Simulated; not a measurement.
**CH₄FInS: a spread of methods and bases**

Aim: run CH₄FInS under a spread of inputs, and see what each costs and gives.

Program: an electronic-structure code, Gaussian basis. Level of theory: the settings change from run to run. These are calculated values, not measurements.

1 further run of the same task is left out (for a known fault of the program). Runs told in other sessions of the task aren't counted.

**1. The molecule**

The geometry comes from an earlier relaxation with PBE0-D4 in a triple-zeta def2 set; it is a stationary point, not always the lowest conformer. In takes a core potential in def2 sets; no spin-orbit term is included.

SMILES `[CH3][In]([F])[SH]`, 8 atoms, charge 0, spin multiplicity 1.

Atoms are counted from 1 here; the program's logs count them from 0.

Bond lengths: C1–In2 2.125 Å, C1–H5 1.090 Å, C1–H6 1.089 Å, C1–H7 1.089 Å, In2–F3 1.963 Å, In2–S4 2.368 Å, S4–H8 1.345 Å. Angles: In2–C1–H5 109.4°, In2–C1–H6 110.0°, In2–C1–H7 108.5°, H5–C1–H6 109.1°, H5–C1–H7 109.7°, H6–C1–H7 110.1°, C1–In2–F3 116.7°, C1–In2–S4 136.2°, F3–In2–S4 107.2°, In2–S4–H8 91.1°.

**2. LC-wPBE/def2-SVPD**

File in.yaml:

```yaml
crystal:
  periodic: [false, false, false]
  atoms:
    - {symbol: C, position_ang: [-0.868032, 1.189478, 0.586363]}
    - {symbol: In, position_ang: [0.373986, -0.353211, -0.184112]}
    - {symbol: F, position_ang: [2.301527, 0.013654, -0.242236]}
    - {symbol: S, position_ang: [0.051769, -2.533422, -1.049472]}
    - {symbol: H, position_ang: [-1.460594, 1.615527, -0.223204]}
    - {symbol: H, position_ang: [-1.538676, 0.783827, 1.342988]}
    - {symbol: H, position_ang: [-0.233559, 1.959533, 1.022368]}
    - {symbol: H, position_ang: [1.373578, -2.675365, -1.252696]}
basis:
  gaussian: {orbitals: def2-SVPD}
hamiltonian: {xc: {name: LC-wPBE}}
```

On the command line:

```
> dft run in.yaml --threads 4 --pin off --events-out ev --progress --plain --max-ram 10444MiB
```

Standard output:

```text
Functional definition: LC-wPBE
  name "LC-wPBE"
  cite "Vydrov & Scuseria, J. Chem. Phys. 125, 234109 (2006) doi:10.1063/1.2409292"
  cite "Heyd & Scuseria, J. Chem. Phys. 120, 7274 (2004) doi:10.1063/1.1668634"
  cite "Ernzerhof & Perdew, J. Chem. Phys. 109, 3313 (1998) doi:10.1063/1.476928"
  cite "Perdew, Burke & Ernzerhof, Phys. Rev. Lett. 77, 3865 (1996) doi:10.1103/PhysRevLett.77.3865"
  parent pbe
  parameter omega = 0.4/bohr
  exchange = pbe_x_sr(omega) + exact_x_lr(omega)
  correlation = pbe_c
1233 factors; their error is unknown
593 factors; integrals over basis functions are off by at most 3.7e-5 eV
mean field evaluation 1: about -19815.1009 eV, gradient 4.9e1 eV
mean field evaluation 2: about -19814.2388 eV, gradient 6.1e1 eV
mean field evaluation 4: about -19819.8641 eV, gradient 1.8e0 eV
mean field evaluation 8: about -19819.8738 eV, gradient 1.3e-1 eV
mean field evaluation 16: about -19819.8429 eV, gradient 1.1e-4 eV
mean field -19819.84288078 eV, -728.3657914965 hartree, gradient 2.9e-5 eV, S^2 0.000000; 0 other end points of the search recorded, 0 dependent functions left out
reference -19819.84288078 eV, -728.3657914968 hartree; 28, 28 occupied and 106, 106 virtual orbitals, 1233 factors
Total energy: -19819.84288078 eV, -728.3657914968 hartree
```

Wall time 1.6 s (4 threads of Arm Neoverse V1, shared host).

**3. BLYP/STO-3G**

Set apart from the defaults: coordinates scaled by 1.05.

File in.yaml:

```yaml
crystal:
  periodic: [false, false, false]
  atoms:
    - {symbol: C, position_ang: [-0.911433, 1.248952, 0.615681]}
    - {symbol: In, position_ang: [0.392686, -0.370872, -0.193317]}
    - {symbol: F, position_ang: [2.416603, 0.014336, -0.254348]}
    - {symbol: S, position_ang: [0.054357, -2.660094, -1.101945]}
    - {symbol: H, position_ang: [-1.533624, 1.696303, -0.234364]}
    - {symbol: H, position_ang: [-1.615609, 0.823018, 1.410138]}
    - {symbol: H, position_ang: [-0.245237, 2.057510, 1.073486]}
    - {symbol: H, position_ang: [1.442257, -2.809133, -1.315330]}
basis:
  gaussian: {orbitals: STO-3G}
hamiltonian: {xc: {name: BLYP}}
```

The command is unchanged.

Standard output:

```text
Functional definition: BLYP
  name "BLYP"
  cite "Becke, Phys. Rev. A 38, 3098 (1988) doi:10.1103/PhysRevA.38.3098"
  cite "Lee, Yang & Parr, Phys. Rev. B 37, 785 (1988) doi:10.1103/PhysRevB.37.785"
  parameter beta = 0.0042
  parameter a = 0.04918
  parameter b = 0.132
  parameter c = 0.2533
  parameter d = 0.349
  exchange = b88_x(beta = beta)
  correlation = lyp_c(a = a, b = b, c = c, d = d)
658 factors; integrals over basis functions are off by at most 3.4e-5 eV
mean field evaluation 1: about -169165.0854 eV, gradient 3.1e1 eV
mean field evaluation 2: about -169049.4336 eV, gradient 2.1e2 eV
mean field evaluation 4: about -169167.8151 eV, gradient 2.0e1 eV
mean field evaluation 8: about -169169.4580 eV, gradient 6.9e-2 eV
mean field evaluation 16: about -169169.3526 eV, gradient 1.4e-5 eV
mean field -169169.35264564 eV, -6216.8590426214 hartree, gradient 1.6e-5 eV, S^2 0.000000; 0 other end points of the search recorded, 0 dependent functions left out
reference -169169.35290460 eV, -6216.8590521384 hartree; 42, 42 occupied and 8, 8 virtual orbitals, 658 factors
Total energy: -169169.35290460 eV, -6216.8590521384 hartree
```

It took 0.55 s on 4 threads of Arm Neoverse V1, shared host.

**4. wB97X-V/def2-TZVP**

Set apart from the defaults: charge -1, multiplicity 2, the search for lower states set to full.

File in.yaml:

```yaml
crystal:
  periodic: [false, false, false]
  atoms:
    - {symbol: C, position_ang: [-0.868032, 1.189478, 0.586363]}
    - {symbol: In, position_ang: [0.373986, -0.353211, -0.184112]}
    - {symbol: F, position_ang: [2.301527, 0.013654, -0.242236]}
    - {symbol: S, position_ang: [0.051769, -2.533422, -1.049472]}
    - {symbol: H, position_ang: [-1.460594, 1.615527, -0.223204]}
    - {symbol: H, position_ang: [-1.538676, 0.783827, 1.342988]}
    - {symbol: H, position_ang: [-0.233559, 1.959533, 1.022368]}
    - {symbol: H, position_ang: [1.373578, -2.675365, -1.252696]}
basis:
  gaussian: {orbitals: def2-TZVP}
total_charge: -1
magnetization: {spin_polarized: true, initial_magnetization: 1}
hamiltonian: {xc: {name: wB97X-V}}
scf: {lower_state_search: full}
output: {forces: true}
```

Launched as before.

Standard output (excerpt; [...] marks lines left out):

```text
Functional definition: wB97X-V
  name "wB97X-V"
  cite "Mardirossian & Head-Gordon, Phys. Chem. Chem. Phys. 16, 9904 (2014) doi:10.1039/C3CP54374A"
  cite "Becke, J. Chem. Phys. 107, 8554 (1997) doi:10.1063/1.475007"
  cite "Vydrov & Van Voorhis, J. Chem. Phys. 133, 244103 (2010) doi:10.1063/1.3521275"
[...]
      + integral(e_c_pw_opposite_spin*poly(b97_u_opposite, cos0, cos1)) + vv10(b, c)
1235 factors; their error is unknown
278 factors; integrals over basis functions are off by at most 1.4e-5 eV
[...]
mean field -19828.34402724 eV, -728.6782028668 hartree, gradient 4.7e-7 eV, S^2 0.751838; 6 other end points of the search recorded, 0 dependent functions left out
[...]
reference -19828.34402839 eV, -728.6782029092 hartree; 29, 28 occupied and 144, 145 virtual orbitals, 1235 factors
Total energy: -19828.34402839 eV, -728.6782029092 hartree
Atom 0 at    -0.868032     1.189478     0.586363 Å, force    -0.647023     0.814524    -0.926976 eV/Å
Atom 1 at     0.373986    -0.353211    -0.184112 Å, force    -0.075690    -0.753120     2.986782 eV/Å
Atom 2 at     2.301527     0.013654    -0.242236 Å, force     1.150174     0.551321    -0.795768 eV/Å
Atom 3 at     0.051769    -2.533422    -1.049472 Å, force    -0.174317    -1.017698    -1.365767 eV/Å
Atom 4 at    -1.460594     1.615527    -0.223204 Å, force    -0.388750     0.510950     0.040561 eV/Å
Atom 5 at    -1.538676     0.783827     1.342988 Å, force     0.176172    -0.169963    -0.052810 eV/Å
Atom 6 at    -0.233559     1.959533     1.022368 Å, force     0.086495     0.060175     0.054885 eV/Å
Atom 7 at     1.373578    -2.675365    -1.252696 Å, force    -0.127061     0.003811     0.059092 eV/Å
Dipole moment:    -0.403877     0.386066    -0.509903 e Å
```

It took 63 s on 4 threads of Arm Neoverse V1, shared host; peak memory 1 GiB.

Largest force 3.081 eV/Å, ⟨S²⟩ 0.752.

**5. r2SCAN/STO-3G**

This run has multiplicity 3, restricted open-shell orbitals, relativity set to none.

in.yaml, as its differences from that of step 4:

```diff
@@ -12,7 +12,4 @@
 basis:
-  gaussian: {orbitals: def2-TZVP}
-total_charge: -1
-magnetization: {spin_polarized: true, initial_magnetization: 1}
-hamiltonian: {xc: {name: wB97X-V}}
-scf: {lower_state_search: full}
-output: {forces: true}
+  gaussian: {orbitals: STO-3G}
+magnetization: {spin_polarized: false, initial_magnetization: 2}
+hamiltonian: {xc: {name: r2SCAN}, pseudopotentials: {relativity: none}}
```

Launched as before.

Standard output (excerpt; [...] marks lines left out):

```text
Functional definition: r2SCAN
  name "r2SCAN"
  cite "Furness, Kaplan, Ning, Perdew & Sun, J. Phys. Chem. Lett. 11, 8208 (2020) doi:10.1021/acs.jpclett.0c02405"
  cite "Furness, Kaplan, Ning, Perdew & Sun, J. Phys. Chem. Lett. 11, 9248 (2020) doi:10.1021/acs.jpclett.0c03077"
  parent r2scan
[...]
659 factors; integrals over basis functions are off by at most 7.6e-5 eV
[...]
mean field -169175.70229081 eV, -6217.0923877777 hartree, gradient 2.1e-5 eV, S^2 2.000000; 10 other end points of the search recorded, 0 dependent functions left out
reference -169175.70229732 eV, -6217.0923880169 hartree; 43, 41 occupied and 7, 9 virtual orbitals, 659 factors
Total energy: -169175.70229732 eV, -6217.0923880169 hartree
```

Run time: 9 s. Hardware: 4 threads of Arm Neoverse V1, shared host.

**6. CCSD(T)/def2-SVPD**

Options: relativity set to scalar.

in.yaml, as its differences from that of step 5:

```diff
@@ -12,4 +12,4 @@
 basis:
-  gaussian: {orbitals: STO-3G}
-magnetization: {spin_polarized: false, initial_magnetization: 2}
-hamiltonian: {xc: {name: r2SCAN}, pseudopotentials: {relativity: none}}
+  gaussian: {orbitals: def2-SVPD}
+hamiltonian: {xc: {name: HF}, pseudopotentials: {relativity: scalar}}
+correlation: {method: ccsd_t}
```

Launched as before.

Standard output (excerpt; [...] marks lines left out):

```text
Functional definition: HF
  name "HF"
  cite "Fock, Z. Phys. 61, 126 (1930) doi:10.1007/BF01340294"
  parent pbe
[...]
1412 factors; integrals over basis functions are off by at most 1.2e-3 eV
[...]
mean field -19790.20759527 eV, -727.2767148416 hartree, gradient 6.8e-7 eV, S^2 0.000000; 0 other end points of the search recorded, 0 dependent functions left out
11 core orbitals not correlated: weight in the atoms' cores, before any rotation towards them, 1.000 or more for the frozen orbitals, at most 0.000 for the correlated occupied ones
reference -19790.20759527 eV, -727.2767148416 hartree; 17, 17 occupied and 106, 106 virtual orbitals, 1412 factors
second order -16.10394226 eV of doubles, -0.00000000 eV of singles
cycle   1  -16.55624177 eV  change   -4.5e-1 eV  update   1.1e-1
[...]
cycle   9  -17.09824187 eV  change   -1.4e-6 eV  update   3.1e-5
perturbative correction -0.53998136 eV, -0.0198439491 hartree
Total energy: -19807.84581851 eV, -727.9249075900 hartree
Relativity: scalar
```

It took 15 s on 4 threads of Arm Neoverse V1, shared host; peak memory 0.93 GiB.

T1 0.014.

**7. PBE0/STO-3G**

Options: a grid of angular degree 47.

in.yaml, as its differences from that of step 6:

```diff
@@ -12,4 +12,4 @@
 basis:
-  gaussian: {orbitals: def2-SVPD}
-hamiltonian: {xc: {name: HF}, pseudopotentials: {relativity: scalar}}
-correlation: {method: ccsd_t}
+  gaussian: {orbitals: STO-3G, final_grid: {core_spheres: 20, valence_spheres: 16, degree: 47}}
+hamiltonian: {xc: {name: PBE0}}
+output: {forces: true}
```

Launched as before.

Standard output (excerpt; [...] marks lines left out):

```text
Functional definition: PBE0
  name "PBE0"
  cite "Adamo & Barone, J. Chem. Phys. 110, 6158 (1999) doi:10.1063/1.478522"
  cite "Perdew, Burke & Ernzerhof, Phys. Rev. Lett. 77, 3865 (1996) doi:10.1103/PhysRevLett.77.3865"
  parent pbe
[...]
659 factors; integrals over basis functions are off by at most 7.6e-5 eV
[...]
mean field -169162.28434771 eV, -6216.5992874637 hartree, gradient 1.3e-5 eV, S^2 0.000000; 0 other end points of the search recorded, 0 dependent functions left out
[...]
reference -169162.28436488 eV, -6216.5992880946 hartree; 42, 42 occupied and 8, 8 virtual orbitals, 659 factors
Total energy: -169162.28436488 eV, -6216.5992880946 hartree
Atom 0 at    -0.868032     1.189478     0.586363 Å, force     1.351788    -1.870736    -0.942433 eV/Å
Atom 1 at     0.373986    -0.353211    -0.184112 Å, force     0.597679     0.203591     0.013595 eV/Å
Atom 2 at     2.301527     0.013654    -0.242236 Å, force    -1.676310    -0.344780     0.039854 eV/Å
Atom 3 at     0.051769    -2.533422    -1.049472 Å, force    -0.113010     1.427637     0.601978 eV/Å
Atom 4 at    -1.460594     1.615527    -0.223204 Å, force    -0.162781     0.235496     0.081159 eV/Å
Atom 5 at    -1.538676     0.783827     1.342988 Å, force    -0.165090     0.220229     0.151064 eV/Å
Atom 6 at    -0.233559     1.959533     1.022368 Å, force    -0.167048     0.267105     0.148446 eV/Å
Atom 7 at     1.373578    -2.675365    -1.252696 Å, force     0.334771    -0.138543    -0.093665 eV/Å
Dipole moment:    -0.035689     0.063042     0.028603 e Å
```

It took 1.1 s on 4 threads of Arm Neoverse V1, shared host.

Largest force 2.493 eV/Å, dipole 0.37 D.

**8. HF/x2c-TZVPPall**

This run has multiplicity 3, atoms shaken by 0.03 Å, relativity set to scalar.

File in.yaml:

```yaml
crystal:
  periodic: [false, false, false]
  atoms:
    - {symbol: C, position_ang: [-0.875686, 1.172268, 0.598914]}
    - {symbol: In, position_ang: [0.390789, -0.340476, -0.181663]}
    - {symbol: F, position_ang: [2.295128, -0.003037, -0.263773]}
    - {symbol: S, position_ang: [0.054059, -2.589559, -1.034655]}
    - {symbol: H, position_ang: [-1.515264, 1.614136, -0.218248]}
    - {symbol: H, position_ang: [-1.514914, 0.748797, 1.330880]}
    - {symbol: H, position_ang: [-0.212959, 1.910819, 1.015308]}
    - {symbol: H, position_ang: [1.378663, -2.716816, -1.322560]}
basis:
  gaussian: {orbitals: x2c-TZVPPall}
magnetization: {spin_polarized: true, initial_magnetization: 2}
hamiltonian: {xc: {name: HF}, pseudopotentials: {relativity: scalar}}
output: {forces: true}
```

Launched as before.

Standard output (excerpt; [...] marks lines left out):

```text
Functional definition: HF
  name "HF"
  cite "Fock, Z. Phys. 61, 126 (1930) doi:10.1007/BF01340294"
  parent pbe
[...]
1781 factors; their error is unknown
[...]
mean field -174607.08627517 eV, -6416.6920676785 hartree, gradient 1.2e-5 eV, S^2 2.022841; 3 other end points of the search recorded, 0 dependent functions left out
[...]
reference -174607.08627517 eV, -6416.6920676785 hartree; 43, 41 occupied and 177, 179 virtual orbitals, 1781 factors
Total energy: -174607.08627517 eV, -6416.6920676785 hartree
Relativity: scalar
Atom 0 at    -0.875686     1.172268     0.598914 Å, force    -0.954735     0.689822    -0.202415 eV/Å
Atom 1 at     0.390789    -0.340476    -0.181663 Å, force    -0.309159     3.486371    -2.082681 eV/Å
Atom 2 at     2.295128    -0.003037    -0.263773 Å, force     1.112357    -0.348723     0.735887 eV/Å
Atom 3 at     0.054059    -2.589559    -1.034655 Å, force     0.553501    -3.620491    -0.549472 eV/Å
Atom 4 at    -1.515264     1.614136    -0.218248 Å, force     1.143153    -0.757018     0.923793 eV/Å
Atom 5 at    -1.514914     0.748797     1.330880 Å, force    -0.624683     0.174740     0.868281 eV/Å
Atom 6 at    -0.212959     1.910819     1.015308 Å, force    -0.170249     0.328257     0.234636 eV/Å
Atom 7 at     1.378663    -2.716816    -1.322560 Å, force    -0.750186     0.047042     0.071971 eV/Å
Dipole moment:    -0.497715    -1.074476     0.284665 e Å
```

It took 45 s on 4 threads of Arm Neoverse V1, shared host; peak memory 1.4 GiB.

Largest force 4.073 eV/Å, dipole 5.85 D, ⟨S²⟩ 2.023.

**9. RPBE/STO-3G**

Options: multiplicity 3, restricted open-shell orbitals, D3(BJ) with three-body dispersion, the search for lower states set to off.

File in.yaml:

```yaml
crystal:
  periodic: [false, false, false]
  atoms:
    - {symbol: C, position_ang: [-0.868032, 1.189478, 0.586363]}
    - {symbol: In, position_ang: [0.373986, -0.353211, -0.184112]}
    - {symbol: F, position_ang: [2.301527, 0.013654, -0.242236]}
    - {symbol: S, position_ang: [0.051769, -2.533422, -1.049472]}
    - {symbol: H, position_ang: [-1.460594, 1.615527, -0.223204]}
    - {symbol: H, position_ang: [-1.538676, 0.783827, 1.342988]}
    - {symbol: H, position_ang: [-0.233559, 1.959533, 1.022368]}
    - {symbol: H, position_ang: [1.373578, -2.675365, -1.252696]}
basis:
  gaussian: {orbitals: STO-3G}
magnetization: {spin_polarized: false, initial_magnetization: 2}
hamiltonian: {xc: {name: RPBE}, dispersion: d3bjatm}
scf: {lower_state_search: off}
output: {forces: true}
```

Same command.

Standard output (excerpt; [...] marks lines left out):

```text
Functional definition: RPBE
  name "RPBE"
  cite "Hammer, Hansen & Nørskov, Phys. Rev. B 59, 7413 (1999) doi:10.1103/PhysRevB.59.7413"
  cite "Perdew, Burke & Ernzerhof, Phys. Rev. Lett. 77, 3865 (1996) doi:10.1103/PhysRevLett.77.3865"
[...]
659 factors; integrals over basis functions are off by at most 7.6e-5 eV
[...]
mean field -169165.19311650 eV, -6216.7061827453 hartree, gradient 6.0e-6 eV, S^2 2.000000; 0 other end points of the search recorded, 0 dependent functions left out
[...]
reference -169165.19313870 eV, -6216.7061835612 hartree; 43, 41 occupied and 7, 9 virtual orbitals, 659 factors
Total energy: -169166.35695114 eV, -6216.7489528795 hartree
Atom 0 at    -0.868032     1.189478     0.586363 Å, force     1.201011    -2.089642    -1.014004 eV/Å
Atom 1 at     0.373986    -0.353211    -0.184112 Å, force    -0.852089     1.117881     0.571451 eV/Å
Atom 2 at     2.301527     0.013654    -0.242236 Å, force     0.242456     0.108463    -0.073364 eV/Å
Atom 3 at     0.051769    -2.533422    -1.049472 Å, force    -1.084116     0.199616     0.012240 eV/Å
Atom 4 at    -1.460594     1.615527    -0.223204 Å, force    -0.367600     0.391275    -0.275912 eV/Å
Atom 5 at    -1.538676     0.783827     1.342988 Å, force    -0.377094     0.022271     0.470579 eV/Å
Atom 6 at    -0.233559     1.959533     1.022368 Å, force     0.261720     0.458789     0.291209 eV/Å
Atom 7 at     1.373578    -2.675365    -1.252696 Å, force     0.975711    -0.208653     0.017800 eV/Å
Dipole moment:     0.156659    -0.163122    -0.108296 e Å
Checks for a lower state left out: stability, starts, cluster_reference, orbital_swaps, neighbouring_geometries, increment
```

It took 1.2 s on 4 threads of Arm Neoverse V1, shared host.

Largest force 2.615 eV/Å, dipole 1.20 D.

**10. The runs in one table**

| level | charge | multiplicity | geometry | functions | energy (eV) | time |
| --- | --- | --- | --- | --- | --- | --- |
| LC-wPBE/def2-SVPD | 0 | 1 | relaxed | 134 | -19819.843 | 1.6 s |
| BLYP/STO-3G | 0 | 1 | scaled | 50 | -169169.353 | 0.55 s |
| wB97X-V/def2-TZVP | -1 | 2 | relaxed | 173 | -19828.344 | 63 s |
| r2SCAN/STO-3G | 0 | 3 | relaxed | 50 | -169175.702 | 9 s |
| CCSD(T)/def2-SVPD | 0 | 1 | relaxed | 134 | -19807.846 | 15 s |
| PBE0/STO-3G | 0 | 1 | relaxed | 50 | -169162.284 | 1.1 s |
| HF/x2c-TZVPPall | 0 | 3 | shaken | 220 | -174607.086 | 45 s |
| RPBE/STO-3G | 0 | 3 | relaxed | 50 | -169166.357 | 1.2 s |

**11. What came out**

| quantity | value |
| --- | --- |
| runs | 8 |
| quickest | BLYP/STO-3G, 0.55 s |
| slowest | wB97X-V/def2-TZVP, 63 s |
| spread of total energies, same state and geometry | 149354.4 eV |

In words: wB97X-V/def2-TZVP took 114 times as long as BLYP/STO-3G. The jobs differ in tasks and options as well as level. Total energies at one charge and spin differ by 149354 eV between levels, so only differences within one level mean anything. Some of these runs are scalar-relativistic and others not, which shifts the totals of all-electron atoms past neon by several eV an atom and more; core potentials, where a basis has them, take the core out of the total altogether. At the PBE0-D4/def2-TZVP geometry and in the same state, the sound runs without point charges leave forces up to 2.49 eV/Å (PBE0/STO-3G).
